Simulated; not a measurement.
A first try at cell relaxations under several functionals of RbBiO3, space group Pm-3m, using the DFT code, driven from Python.

The script, `lattice_rbbio3.py`:
```python
# -*- coding: utf-8 -*-
import logging
import sys

import dft
import numpy as np

logging.basicConfig(stream=sys.stdout, format="%(levelname)s %(message)s")
log = logging.getLogger("calc")
log.setLevel(logging.INFO)

def edges_and_angles(cell):
    cell = np.asarray(cell)
    a, b, c = np.linalg.norm(cell, axis=1)
    cosines = cell[1] @ cell[2] / (b * c), cell[0] @ cell[2] / (a * c), cell[0] @ cell[1] / (a * b)
    return (a, b, c, *np.degrees(np.arccos(cosines)))

lattice = dft.Lattice.of(
    (4.259822, 0.0, 0.0),
    (0.0, 4.259822, 0.0),
    (0.0, 0.0, 4.259822),
)
sites = [
    ("Rb", (0.0, 0.0, 0.0)),
    ("Bi", (0.5, 0.5, 0.5)),
    ("O", (0.5, 0.5, 0.0)),
    ("O", (0.5, 0.0, 0.5)),
    ("O", (0.0, 0.5, 0.5)),
]
cell = dft.Crystal(lattice=lattice)
for symbol, position in sites:
    cell = cell.atom(symbol, position)

calculation = cell.calculation()
calculation = calculation.kpoints(5).occupations("Fixed")
calculation = calculation.relax(cell=True, force_tolerance=0.05, max_steps=100)

levels = [("pbesol", "none"), ("pbesol", "d3bj"), ("blyp", "d3bj")]
log.info("level            a       b       c    alpha   beta  gamma  V/atom  steps")
for name, dispersion in levels:
    seen = []
    run = calculation.functional(name, dispersion=dispersion).session().plan()
    done = run.execute(on_event=lambda e: seen.append(e) if e["event"] == "relax_step" else None)
    cell = done.lattice.cell_ang
    label = name if dispersion == "none" else f"{name}+{dispersion}"
    print("{:13s} {:7.4f} {:7.4f} {:7.4f} {:6.2f} {:6.2f} {:6.2f}".format(label, *edges_and_angles(cell)), f"{abs(np.linalg.det(cell)) / len(done.lattice.sites):7.3f} {len(seen):5d}")
```

```console
$ python lattice_rbbio3.py
INFO level            a       b       c    alpha   beta  gamma  V/atom  steps
DeckWarning: basis.ecutwfc = 420 eV, auto-derived from the records' recommended cutoffs: set by Rb (normal level)
RunWarning: iter 1: σ=0 fill of 21 bands saw a band overlap (occupied 7.5377 eV > unoccupied 6.8833 eV) — on an unconverged iterate often a transient of an unconverged empty band; one that stands at [...]
RunWarning: a fill by count may have filled part of one level: at k-index 0 the highest filled band, 6.868351 eV, and the lowest empty band, 6.868351 eV, stand 8.882e-16 eV apart, within the solve's [...]
RunWarning: the bands overlap at the fill by count (21 filled at each k-point of a channel): the highest filled level, 7.512068 eV at k-index 9, stands 0.6437 eV over the lowest empty one, 6.868351 [...]
pbesol         4.2367  4.2367  4.2367  90.00  90.00  90.00  15.209     6
pbesol+d3bj    4.2016  4.2016  4.2016  90.00  90.00  90.00  14.835     6
blyp+d3bj      4.2923  4.2923  4.2923  90.00  90.00  90.00  15.816     6
```
(Warnings from the package without file and line, shortened, repeats left out.)

The script ran to its end, but the result can't be trusted. Why?

The fault: fixed occupations, though the bands overlap at this level of theory. The correction:

```diff
--- before
+++ after
@@ -34,3 +34,3 @@
 calculation = cell.calculation()
-calculation = calculation.kpoints(5).occupations("Fixed")
+calculation = calculation.kpoints(5).occupations("fermi_dirac", width=0.05)
 calculation = calculation.relax(cell=True, force_tolerance=0.05, max_steps=100)
```

With that change:

```console
$ python lattice_rbbio3.py
INFO level            a       b       c    alpha   beta  gamma  V/atom  steps
DeckWarning: basis.ecutwfc = 420 eV, auto-derived from the records' recommended cutoffs: set by Rb (normal level)
pbesol         4.2598  4.2598  4.2598  90.00  90.00  90.00  15.460     2
pbesol+d3bj    4.2185  4.2185  4.2185  90.00  90.00  90.00  15.015     6
blyp+d3bj      4.3173  4.3173  4.3173  90.00  90.00  90.00  16.094     5
```
(Warnings from the package without file and line.)

What to keep in mind:
- Forces vanish by symmetry, so the ions can't move, and the end may be a saddle.
- BLYP and dispersion corrections can be off by several per cent in the lattices of metals, and by several GPa in the pressure at a fixed cell.
- The mesh is modest for a metal, so energies can be off by several to tens of meV an atom and pressures by half a GPa or more; differences at equal mesh fare better.
- Spin-orbit coupling, which matters for elements this heavy, is left out.
- This cell is a computed structure, which may not be the phase found in nature.
- Hardware and time: 19 s on 1 thread of Arm Neoverse V1, with other jobs on the host, peak memory 0.43 GiB.
